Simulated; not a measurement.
**TaRu: an energy map of one atom**

This session takes TaRu and sets out to map the energy of atom 1 (Ta) over a plane.

Program: an electronic-structure code. Level of theory: DFT r2SCAN, scalar-relativistic, plane waves, PAW. These are calculated values, not measurements.

## (1) Starting point

It takes space group Pm-3m (No. 221, cubic). Conventional cell: a = 3.187 Å, b = 3.187 Å, c = 3.187 Å, α = 90.00°, β = 90.00°, γ = 90.00°. Ta (site symmetry m-3m) is surrounded by 8 Ru at 2.76 Å. Ru (site symmetry m-3m) has 8 Ta at 2.76 Å in its first shell of neighbours.

Coordinates:

```xyz
2
Lattice="3.1870 0.0000 0.0000 0.0000 3.1870 0.0000 0.0000 0.0000 3.1870" Properties=species:S:1:pos:R:3 pbc="T T T"
Ta    1.5935    1.5935    1.5935
Ru    0.0000    0.0000    0.0000
```

The cell is taken as given, not relaxed at this level.

## (2) The reference cell

Reference values: F = -15835.6470 eV; pressure -7.60 GPa; largest force 0.000 eV/Å; gap on the mesh none (metal). It was computed beforehand with the settings of the runs below.

## (3) Setting up an energy map of one atom

Atom 1 (Ta) is moved by p along (0.707, 0.707, 0.000) and q along (0.000, 0.000, 1.000) (Å), all else fixed; its images in the other cells move with it. Points alike by symmetry are run once.

## (4) At p = -0.450, q = -0.450

File input.yaml:

```yaml
crystal:
  lattice:
    - [3.187, 0.0, 0.0]
    - [0.0, 3.187, 0.0]
    - [0.0, 0.0, 3.187]
  atoms:
    - { symbol: Ta, position: [0.4001574987, 0.4001574987, 0.3588013806] }
    - { symbol: Ru, position: [0.0, 0.0, 0.0] }
basis:
  ecutwfc: 500
kpoints:
  mp_grid: { grid: [16, 16, 16] }
hamiltonian:
  xc: r2scan
scf:
  occupations: { method: gaussian, width: 0.15 }
output:
  forces: true
  stress: true
  eigenvalues: true
```

The run is started by

```console
> dft run input.yaml --threads 1 --pin off --max-ram 2560MiB --backend cpu --events-out ev --progress --plain --runs-dir out
```

Output:

```text
Warning: RAYON_NUM_THREADS=1 ignored (pool sized by the plan → 1); use --threads N
Engine: dft, x86_64-unknown-linux-gnu
Pseudopotentials: kind: paw
Pseudopotential: Ta, paw, valence charge 13, recommended cutoff 500 eV (meta_gga), Ta.paw
Pseudopotential: Ru, paw, valence charge 16, recommended cutoff 500 eV (meta_gga), Ru.paw
Functional definition: r2SCAN
  parameter k0 = 0.174
  parameter k1 = 0.065
  parameter a1 = 4.9479
  exchange = r2scan_x(k0 = k0, k1 = k1, a1 = a1)
  correlation = r2scan_c
Crystal: 2 atoms, lattice volume = 32.370 Å³
Basis set: ecut = 500 eV, 799 PW (Γ), exchange–correlation on 96×96×96 points (64 copies of the dense FFT grid, shifted against one another)
Bands: 19, of which v1, the nominal top of the filled ones, is band 15 counted from 1 (14 counted from 0)
Symmetry: 2 space group operations
Space group: Cm (ITA 8), of the structure as read, at distance tolerance 3.2e-5 Å
k-points: 1098 of 4096 (time reversal used)
Non-local potential: Ta, projectors of the file, l = 0: 3, l = 1: 2, l = 2: 2, l = 3: 1
Non-local potential: Ru, projectors of the file, l = 0: 3, l = 1: 2, l = 2: 2, l = 3: 1
PAW form: soft (Blöchl's): semilocal exchange-correlation on the pseudo side does not see the compensation charge
PAW frozen core: Ta, regenerated for the run's functional (the file was generated under x = pbe(κ = 0.804, μ = 0.2195149727645171), c = pbe(β = 0.06672455060314922))
PAW frozen core: Ru, regenerated for the run's functional (the file was generated under x = pbe(κ = 0.804, μ = 0.2195149727645171), c = pbe(β = 0.06672455060314922))
PAW one-centre angular grid: Ta, 590 points (default); XC on 160 Gauss nodes
PAW one-centre angular grid: Ru, 590 points (default); XC on 160 Gauss nodes
Initial density: superposition of atomic densities (neutral atoms: chi_scale 0, normalization atom), corrected by the library's trained network
Initial wavefunctions: pseudopotential atomic-orbital guess
Functional: x = r2scan, c = r2scan; τ floored in thin density (d = 2e-4 eV/Å³)
SCF iter   1: F=—  HF=-15834.130605 eV  |F-HF|=—  |Δ(HF+E_count)|=         —  Δρ=1.16e-2  dr2=2.63e-2  dr2_τ=6.54e-2  ethr=1.77e-3  ⟨swp⟩=5.1  Hψ=92052  notcnv=0
preconditioner: auto → none  [metal: Δε(μ)=0.002 eV  Ē_g=6.340 eV  σ=0.150 eV  W_gap=0.01  n_scr=6 (ndim 8)  ℏωp=23.5 eV  f_vac=0.000  D(μ)=2.49/eV (n_scr^D=26)  sad-step TF]
SCF iter   2: F=—  HF=-15834.155629 eV  |F-HF|=—  |Δ(HF+E_count)|=   2.50e-2  Δρ=6.92e-3  dr2=1.54e-2  dr2_τ=1.40e-3  ethr=9.08e-5  ⟨swp⟩=2.5  Hψ=44059  notcnv=0
SCF iter   3: F=—  HF=-15834.166324 eV  |F-HF|=—  |Δ(HF+E_count)|=   1.07e-2  Δρ=1.20e-2  dr2=7.61e-2  dr2_τ=6.42e-3  ethr=5.29e-5  ⟨swp⟩=2.7  Hψ=37397  notcnv=0  recentre
SCF iter   4: F=—  HF=-15834.157179 eV  |F-HF|=—  |Δ(HF+E_count)|=   9.15e-3  Δρ=2.76e-3  dr2=1.39e-3  dr2_τ=9.25e-5  ethr=5.29e-5  ⟨swp⟩=2.0  Hψ=28101  notcnv=0
SCF iter   5: F=—  HF=-15834.158083 eV  |F-HF|=—  |Δ(HF+E_count)|=   9.05e-4  Δρ=6.36e-4  dr2=1.44e-4  dr2_τ=1.36e-5  ethr=4.78e-6  ⟨swp⟩=2.0  Hψ=36814  notcnv=0
SCF iter   6: F=—  HF=-15834.158095 eV  |F-HF|=—  |Δ(HF+E_count)|=   1.20e-5  Δρ=2.09e-4  dr2=2.29e-5  dr2_τ=1.73e-6  ethr=4.95e-7  ⟨swp⟩=2.3  Hψ=26978  notcnv=0
SCF iter   7: F=—  HF=-15834.158094 eV  |F-HF|=—  |Δ(HF+E_count)|=   1.56e-6  Δρ=4.08e-5  dr2=5.75e-7  dr2_τ=2.68e-8  ethr=7.91e-8  ⟨swp⟩=1.1  Hψ=21179  notcnv=0
SCF iter   8: F=-15834.158094 eV  HF=-15834.158094 eV  |F-HF|=2.95e-8  |Δ(HF+E_count)|=   1.63e-8  Δρ=9.34e-6  dr2=3.74e-8  dr2_τ=4.22e-9  ethr=3.45e-10  ⟨swp⟩=6.2  Hψ=96507  notcnv=0
SCF 1 converged in 8 iterations: F = -15834.158094 eV  dr2 = 3.74e-8
SCF converged after 8 iterations
Free energy (F): -15834.158094 eV
Harris-Foulkes:  -15834.158094 eV  (|F-HF|=2.95e-8)
Internal energy: -15834.130005 eV  (E = F + TS)
E sigma→0 (E₀):  -15834.144049 eV
Entropy (-TS):   -0.028089 eV (-14.045 meV/atom)
Fermi energy:    20.787947 eV
--- Per-component energies (eV) ---
  E_band       = -217.426772
  E_kinetic    = 890.707325
  E_local      = -2138.338145  (includes V_loc(G=0)·N_el)
  E_nonlocal   = 362.530454
  E_hartree    = 740.807579
  E_xc         = -390.519936
  E_vxc        = -491.899050  (∫ρ·V_xc dr)
  E_paw        = -11904.523926  (= ΣΔE_a)
  E_vpaw       = -352.451967  (= ΣTr[D̂ρ^β])
  E_aug_tail   = 0.000172  (compensation charges beyond the density's cutoff)
  E_vtau       = 30.403819  (kinetic-family band-sum trace: ∫τ·v_τ [+ j·A + Jᵃ·Aᵃ] dr)
  E_ewald      = -3393.726291
  E_core_change = -1.067236  (= ΣΔE_core)
  E_smearing   = -0.028089  (= −TS)
  E_closure    = 0.000000  (closes the sum)
  Σ components = -15834.158094   (vs F -15834.158094, Δ=0.00e0)
--- Forces (eV/Å), atoms counted from 1 ---
  atom   1  Ta     3.63290055     3.63290055     3.97669135
  atom   2  Ru    -3.63284389    -3.63284389    -3.97666732
  max |Σ_I F_I| component: 5.67e-5 eV/Å
--- Stress (GPa, compression-positive) ---
       32.583256      15.951257      15.733706
       15.951257      32.583256      15.733706
       15.733705      15.733705      20.077111
  P = ⅓ Tr σ = 28.4145 GPa (284.145 kbar)
--- Band table (eV; the first three rows and the last of 1098) ---
  k-point 0: bands = ["-54.3346", "-49.2114", "-23.9751", "-23.4925", "-23.4702", "-15.0304", "-15.0019", "-14.9592", "12.0596", "14.5466", "15.0546", "17.3077", "18.7559", "18.8083", "20.9902", "21.9116", "23.8060", "24.0838", "26.8490"]
  k-point 1: bands = ["-54.3341", "-49.2112", "-23.9758", "-23.4920", "-23.4734", "-15.0400", "-15.0010", "-14.9618", "12.1482", "14.5587", "15.1212", "17.3085", "18.7581", "18.7634", "20.9925", "21.7707", "23.7658", "24.1875", "26.6927"]
  k-point 2: bands = ["-54.3327", "-49.2106", "-23.9778", "-23.4905", "-23.4823", "-15.0697", "-14.9986", "-14.9664", "12.4086", "14.5937", "15.3118", "17.3126", "18.6294", "18.7619", "20.9983", "21.4665", "23.6375", "24.3697", "26.3680"]
  k-point 1097: bands = ["-54.2954", "-49.1916", "-24.1130", "-23.6189", "-23.5795", "-15.2659", "-15.2139", "-15.1626", "16.7574", "16.8950", "17.1452", "18.1196", "18.5054", "19.0254", "20.2974", "20.4255", "25.2954", "25.4242", "25.6205"]
```

It took 56 s on 1 thread of Intel Xeon 6975P-C (Granite Rapids), shared host; peak memory 1.1 GiB.

## (5) Point p = -0.450, q = 0.000

input.yaml, as its differences from that of step 4:

```diff
@@ -6,3 +6,3 @@
   atoms:
-    - { symbol: Ta, position: [0.4001574987, 0.4001574987, 0.3588013806] }
+    - { symbol: Ta, position: [0.4001574987, 0.4001574987, 0.5] }
     - { symbol: Ru, position: [0.0, 0.0, 0.0] }
```

The run is started by

```console
> dft run input.yaml --threads 1 --pin off --max-ram 2560MiB --backend cpu --events-out ev --progress --plain --runs-dir out
```

Output:

```text
Warning: RAYON_NUM_THREADS=1 ignored (pool sized by the plan → 1); use --threads N
Engine: dft, x86_64-unknown-linux-gnu
Pseudopotentials: kind: paw
Pseudopotential: Ta, paw, valence charge 13, recommended cutoff 500 eV (meta_gga), Ta.paw
Pseudopotential: Ru, paw, valence charge 16, recommended cutoff 500 eV (meta_gga), Ru.paw
Functional definition: r2SCAN
  parameter k0 = 0.174
  parameter k1 = 0.065
  parameter a1 = 4.9479
  exchange = r2scan_x(k0 = k0, k1 = k1, a1 = a1)
  correlation = r2scan_c
Crystal: 2 atoms, lattice volume = 32.370 Å³
Basis set: ecut = 500 eV, 799 PW (Γ), exchange–correlation on 96×96×96 points (64 copies of the dense FFT grid, shifted against one another)
Bands: 19, of which v1, the nominal top of the filled ones, is band 15 counted from 1 (14 counted from 0)
Symmetry: 4 space group operations
Space group: Amm2 (ITA 38), of the structure as read, at distance tolerance 3.2e-5 Å
k-points: 657 of 4096 (time reversal used)
Non-local potential: Ta, projectors of the file, l = 0: 3, l = 1: 2, l = 2: 2, l = 3: 1
Non-local potential: Ru, projectors of the file, l = 0: 3, l = 1: 2, l = 2: 2, l = 3: 1
PAW form: soft (Blöchl's): semilocal exchange-correlation on the pseudo side does not see the compensation charge
PAW frozen core: Ta, regenerated for the run's functional (the file was generated under x = pbe(κ = 0.804, μ = 0.2195149727645171), c = pbe(β = 0.06672455060314922))
PAW frozen core: Ru, regenerated for the run's functional (the file was generated under x = pbe(κ = 0.804, μ = 0.2195149727645171), c = pbe(β = 0.06672455060314922))
PAW one-centre angular grid: Ta, 590 points (default); XC on 160 Gauss nodes
PAW one-centre angular grid: Ru, 590 points (default); XC on 160 Gauss nodes
Initial density: superposition of atomic densities (neutral atoms: chi_scale 0, normalization atom), corrected by the library's trained network
Initial wavefunctions: pseudopotential atomic-orbital guess
Functional: x = r2scan, c = r2scan; τ floored in thin density (d = 2e-4 eV/Å³)
SCF iter   1: F=—  HF=-15835.050272 eV  |F-HF|=—  |Δ(HF+E_count)|=         —  Δρ=1.46e-2  dr2=7.76e-2  dr2_τ=4.70e-2  ethr=1.77e-3  ⟨swp⟩=5.2  Hψ=55486  notcnv=0
preconditioner: auto → none  [metal: Δε(μ)=0.002 eV  Ē_g=5.994 eV  σ=0.150 eV  W_gap=0.01  n_scr=6 (ndim 8)  ℏωp=23.5 eV  f_vac=0.000  D(μ)=2.98/eV (n_scr^D=32)  sad-step TF]
SCF iter   2: F=—  HF=-15835.069063 eV  |F-HF|=—  |Δ(HF+E_count)|=   1.88e-2  Δρ=8.85e-3  dr2=4.21e-2  dr2_τ=8.99e-3  ethr=2.68e-4  ⟨swp⟩=1.5  Hψ=21810  notcnv=0
SCF iter   3: F=—  HF=-15835.066303 eV  |F-HF|=—  |Δ(HF+E_count)|=   2.76e-3  Δρ=3.72e-3  dr2=1.98e-3  dr2_τ=3.33e-4  ethr=1.45e-4  ⟨swp⟩=1.4  Hψ=14414  notcnv=0
SCF iter   4: F=—  HF=-15835.067184 eV  |F-HF|=—  |Δ(HF+E_count)|=   8.81e-4  Δρ=8.46e-4  dr2=1.37e-4  dr2_τ=1.81e-5  ethr=6.84e-6  ⟨swp⟩=2.1  Hψ=19458  notcnv=0
SCF iter   5: F=—  HF=-15835.067257 eV  |F-HF|=—  |Δ(HF+E_count)|=   7.35e-5  Δρ=2.33e-4  dr2=1.15e-5  dr2_τ=1.85e-6  ethr=4.74e-7  ⟨swp⟩=2.0  Hψ=16923  notcnv=0
SCF iter   6: F=—  HF=-15835.067267 eV  |F-HF|=—  |Δ(HF+E_count)|=   9.98e-6  Δρ=1.11e-4  dr2=5.12e-6  dr2_τ=3.29e-7  ethr=3.95e-8  ⟨swp⟩=2.4  Hψ=19484  notcnv=0
SCF iter   7: F=—  HF=-15835.067268 eV  |F-HF|=—  |Δ(HF+E_count)|=   3.75e-7  Δρ=2.03e-5  dr2=1.63e-7  dr2_τ=5.06e-9  ethr=1.76e-8  ⟨swp⟩=1.4  Hψ=14355  notcnv=0
SCF iter   8: F=-15835.067268 eV  HF=-15835.067268 eV  |F-HF|=4.98e-9  |Δ(HF+E_count)|=   1.88e-8  Δρ=4.60e-6  dr2=7.87e-9  dr2_τ=9.95e-10  ethr=3.45e-10  ⟨swp⟩=4.6  Hψ=44440  notcnv=0
the search or the solves at the SCF's close seem to have found levels that the self-consistency loop had missed (the run counts 1). By its estimate they hold under 1e-12 electrons; where the run keeps them, the occupations were computed again with them
SCF 1 converged in 8 iterations: F = -15835.067268 eV  dr2 = 7.87e-9
SCF converged after 8 iterations
Free energy (F): -15835.067268 eV
Harris-Foulkes:  -15835.067268 eV  (|F-HF|=4.98e-9)
Internal energy: -15835.032140 eV  (E = F + TS)
E sigma→0 (E₀):  -15835.049704 eV
Entropy (-TS):   -0.035127 eV (-17.564 meV/atom)
Fermi energy:    20.853391 eV
--- Per-component energies (eV) ---
  E_band       = -216.719131
  E_kinetic    = 884.599827
  E_local      = -2044.806186  (includes V_loc(G=0)·N_el)
  E_nonlocal   = 359.410166
  E_hartree    = 697.096615
  E_xc         = -389.324136
  E_vxc        = -490.070771  (∫ρ·V_xc dr)
  E_paw        = -11902.884106  (= ΣΔE_a)
  E_vpaw       = -350.250106  (= ΣTr[D̂ρ^β])
  E_aug_tail   = 0.000166  (compensation charges beyond the density's cutoff)
  E_vtau       = 30.200710  (kinetic-family band-sum trace: ∫τ·v_τ [+ j·A + Jᵃ·Aᵃ] dr)
  E_ewald      = -3438.057250
  E_core_change = -1.067236  (= ΣΔE_core)
  E_smearing   = -0.035127  (= −TS)
  E_closure    = 0.000000  (closes the sum)
  Σ components = -15835.067268   (vs F -15835.067268, Δ=0.00e0)
--- Forces (eV/Å), atoms counted from 1 ---
  atom   1  Ta     2.18007394     2.18007394     0.00000000
  atom   2  Ru    -2.18004181    -2.18004181     0.00000000
  max |Σ_I F_I| component: 3.21e-5 eV/Å
--- Stress (GPa, compression-positive) ---
        5.462270       7.526798       0.000000
        7.526798       5.462270       0.000000
        0.000000       0.000000      14.396091
  P = ⅓ Tr σ = 8.4402 GPa (84.402 kbar)
--- Band table (eV; the first three rows and the last of 657) ---
  k-point 0: bands = ["-54.3974", "-49.3026", "-23.6896", "-23.6797", "-23.5343", "-15.0584", "-15.0575", "-15.0374", "11.9317", "14.6516", "15.1958", "17.7629", "18.7730", "18.8778", "20.9786", "22.2722", "24.1739", "24.4857", "25.9529"]
  k-point 1: bands = ["-54.3968", "-49.3025", "-23.6898", "-23.6832", "-23.5338", "-15.0583", "-15.0576", "-15.0493", "12.0221", "14.7215", "15.2107", "17.7569", "18.7820", "18.8431", "20.8556", "22.3031", "24.2450", "24.4922", "25.7032"]
  k-point 2: bands = ["-54.3953", "-49.3021", "-23.6957", "-23.6874", "-23.5321", "-15.0864", "-15.0570", "-15.0554", "12.2883", "14.9225", "15.2554", "17.7448", "18.7185", "18.8042", "20.5946", "22.3835", "24.3528", "24.5042", "25.1227"]
  k-point 656: bands = ["-54.3677", "-49.2707", "-23.7980", "-23.7817", "-23.6237", "-15.3208", "-15.3108", "-15.2796", "16.8924", "16.8997", "16.9346", "17.9670", "18.4157", "18.5489", "20.5577", "20.6374", "25.4349", "25.4618", "27.0794"]
```

It took 39 s on 1 thread of Intel Xeon 6975P-C (Granite Rapids), shared host; peak memory 0.87 GiB.

## (6) At p = 0.000, q = -0.450

input.yaml, as its differences from that of step 5:

```diff
@@ -6,3 +6,3 @@
   atoms:
-    - { symbol: Ta, position: [0.4001574987, 0.4001574987, 0.5] }
+    - { symbol: Ta, position: [0.5, 0.5, 0.3588013806] }
     - { symbol: Ru, position: [0.0, 0.0, 0.0] }
```

The run is started by

```console
> dft run input.yaml --threads 1 --pin off --max-ram 2560MiB --backend cpu --events-out ev --progress --plain --runs-dir out
```

Output:

```text
Warning: RAYON_NUM_THREADS=1 ignored (pool sized by the plan → 1); use --threads N
Engine: dft, x86_64-unknown-linux-gnu
Pseudopotentials: kind: paw
Pseudopotential: Ta, paw, valence charge 13, recommended cutoff 500 eV (meta_gga), Ta.paw
Pseudopotential: Ru, paw, valence charge 16, recommended cutoff 500 eV (meta_gga), Ru.paw
Functional definition: r2SCAN
  parameter k0 = 0.174
  parameter k1 = 0.065
  parameter a1 = 4.9479
  exchange = r2scan_x(k0 = k0, k1 = k1, a1 = a1)
  correlation = r2scan_c
Crystal: 2 atoms, lattice volume = 32.370 Å³
Basis set: ecut = 500 eV, 799 PW (Γ), exchange–correlation on 96×96×96 points (64 copies of the dense FFT grid, shifted against one another)
Bands: 19, of which v1, the nominal top of the filled ones, is band 15 counted from 1 (14 counted from 0)
Symmetry: 8 space group operations
Space group: P4mm (ITA 99), of the structure as read, at distance tolerance 3.2e-5 Å
k-points: 405 of 4096 (time reversal used)
Non-local potential: Ta, projectors of the file, l = 0: 3, l = 1: 2, l = 2: 2, l = 3: 1
Non-local potential: Ru, projectors of the file, l = 0: 3, l = 1: 2, l = 2: 2, l = 3: 1
PAW form: soft (Blöchl's): semilocal exchange-correlation on the pseudo side does not see the compensation charge
PAW frozen core: Ta, regenerated for the run's functional (the file was generated under x = pbe(κ = 0.804, μ = 0.2195149727645171), c = pbe(β = 0.06672455060314922))
PAW frozen core: Ru, regenerated for the run's functional (the file was generated under x = pbe(κ = 0.804, μ = 0.2195149727645171), c = pbe(β = 0.06672455060314922))
PAW one-centre angular grid: Ta, 590 points (default); XC on 160 Gauss nodes
PAW one-centre angular grid: Ru, 590 points (default); XC on 160 Gauss nodes
Initial density: superposition of atomic densities (neutral atoms: chi_scale 0, normalization atom), corrected by the library's trained network
Initial wavefunctions: pseudopotential atomic-orbital guess
Functional: x = r2scan, c = r2scan; τ floored in thin density (d = 2e-4 eV/Å³)
SCF iter   1: F=—  HF=-15835.171468 eV  |F-HF|=—  |Δ(HF+E_count)|=         —  Δρ=1.42e-2  dr2=6.27e-2  dr2_τ=4.39e-2  ethr=1.77e-3  ⟨swp⟩=5.2  Hψ=34309  notcnv=0
preconditioner: auto → none  [metal: Δε(μ)=0.010 eV  Ē_g=5.971 eV  σ=0.150 eV  W_gap=0.04  n_scr=6 (ndim 8)  ℏωp=23.5 eV  f_vac=0.000  D(μ)=2.15/eV (n_scr^D=26)  sad-step TF]
SCF iter   2: F=—  HF=-15835.193283 eV  |F-HF|=—  |Δ(HF+E_count)|=   2.18e-2  Δρ=8.08e-3  dr2=2.96e-2  dr2_τ=6.37e-3  ethr=2.16e-4  ⟨swp⟩=2.0  Hψ=14730  notcnv=0
SCF iter   3: F=—  HF=-15835.192095 eV  |F-HF|=—  |Δ(HF+E_count)|=   1.19e-3  Δρ=4.66e-3  dr2=3.70e-3  dr2_τ=5.22e-4  ethr=1.02e-4  ⟨swp⟩=1.9  Hψ=9406  notcnv=0
SCF iter   4: F=—  HF=-15835.193127 eV  |F-HF|=—  |Δ(HF+E_count)|=   1.03e-3  Δρ=1.35e-3  dr2=3.87e-4  dr2_τ=3.00e-5  ethr=1.28e-5  ⟨swp⟩=2.2  Hψ=11428  notcnv=0
SCF iter   5: F=—  HF=-15835.193242 eV  |F-HF|=—  |Δ(HF+E_count)|=   1.15e-4  Δρ=2.64e-4  dr2=9.80e-6  dr2_τ=2.05e-6  ethr=1.34e-6  ⟨swp⟩=2.1  Hψ=10700  notcnv=0
SCF iter   6: F=—  HF=-15835.193255 eV  |F-HF|=—  |Δ(HF+E_count)|=   1.27e-5  Δρ=1.40e-4  dr2=8.28e-6  dr2_τ=5.53e-7  ethr=3.38e-8  ⟨swp⟩=2.9  Hψ=13762  notcnv=0
SCF iter   7: F=—  HF=-15835.193255 eV  |F-HF|=—  |Δ(HF+E_count)|=   2.78e-7  Δρ=2.74e-5  dr2=3.39e-7  dr2_τ=1.05e-8  ethr=2.86e-8  ⟨swp⟩=1.0  Hψ=7746  notcnv=0
SCF iter   8: F=-15835.193255 eV  HF=-15835.193255 eV  |F-HF|=3.92e-9  |Δ(HF+E_count)|=  3.87e-10  Δρ=3.78e-6  dr2=6.44e-9  dr2_τ=7.86e-10  ethr=3.45e-10  ⟨swp⟩=5.0  Hψ=28562  notcnv=0
the search or the solves at the SCF's close seem to have found levels that the self-consistency loop had missed (the run counts 3). By its estimate they hold under 1e-12 electrons; where the run keeps them, the occupations were computed again with them
SCF 1 converged in 8 iterations: F = -15835.193255 eV  dr2 = 6.44e-9
SCF converged after 8 iterations
Free energy (F): -15835.193255 eV
Harris-Foulkes:  -15835.193255 eV  (|F-HF|=3.92e-9)
Internal energy: -15835.169606 eV  (E = F + TS)
E sigma→0 (E₀):  -15835.181431 eV
Entropy (-TS):   -0.023649 eV (-11.824 meV/atom)
Fermi energy:    20.849425 eV
--- Per-component energies (eV) ---
  E_band       = -216.828714
  E_kinetic    = 884.016023
  E_local      = -2038.620044  (includes V_loc(G=0)·N_el)
  E_nonlocal   = 359.085496
  E_hartree    = 694.248532
  E_xc         = -389.248743
  E_vxc        = -489.953707  (∫ρ·V_xc dr)
  E_paw        = -11902.720156  (= ΣΔE_a)
  E_vpaw       = -350.038152  (= ΣTr[D̂ρ^β])
  E_aug_tail   = 0.000160  (compensation charges beyond the density's cutoff)
  E_vtau       = 30.182119  (kinetic-family band-sum trace: ∫τ·v_τ [+ j·A + Jᵃ·Aᵃ] dr)
  E_ewald      = -3440.863638
  E_core_change = -1.067236  (= ΣΔE_core)
  E_smearing   = -0.023649  (= −TS)
  E_closure    = -0.000000  (closes the sum)
  Σ components = -15835.193255   (vs F -15835.193255, Δ=0.00e0)
--- Forces (eV/Å), atoms counted from 1 ---
  atom   1  Ta     0.00000000     0.00000000     1.92240629
  atom   2  Ru     0.00000000     0.00000000    -1.92238388
  max |Σ_I F_I| component: 2.24e-5 eV/Å
--- Stress (GPa, compression-positive) ---
       12.494180       0.000000      -0.000000
        0.000000      12.494180       0.000000
       -0.000000       0.000000      -5.517083
  P = ⅓ Tr σ = 6.4904 GPa (64.904 kbar)
--- Band table (eV; the first three rows and the last of 405) ---
  k-point 0: bands = ["-54.3861", "-49.3424", "-23.6613", "-23.6613", "-23.5340", "-15.1015", "-15.0711", "-15.0711", "11.9219", "14.4269", "15.4988", "17.6738", "18.9299", "18.9299", "20.4777", "22.8316", "24.2911", "24.2911", "25.8326"]
  k-point 1: bands = ["-54.3858", "-49.3420", "-23.6606", "-23.6606", "-23.5380", "-15.1143", "-15.0710", "-15.0710", "12.0101", "14.4612", "15.5595", "17.6929", "18.9081", "18.9081", "20.5146", "22.7437", "24.0857", "24.0857", "25.7869"]
  k-point 2: bands = ["-54.3848", "-49.3409", "-23.6588", "-23.6588", "-23.5492", "-15.1505", "-15.0704", "-15.0704", "12.2696", "14.5619", "15.7312", "17.7482", "18.8477", "18.8477", "20.6212", "22.4932", "23.5884", "23.5884", "25.6569"]
  k-point 404: bands = ["-54.3574", "-49.3092", "-23.7646", "-23.7646", "-23.6215", "-15.3706", "-15.3211", "-15.3211", "16.7723", "16.7723", "16.9445", "18.0883", "18.5464", "18.5464", "20.5737", "20.6520", "25.3451", "25.5122", "27.4241"]
```

It took 25 s on 1 thread of Intel Xeon 6975P-C (Granite Rapids), shared host; peak memory 0.71 GiB.

(Continued in part 2 of 2.)
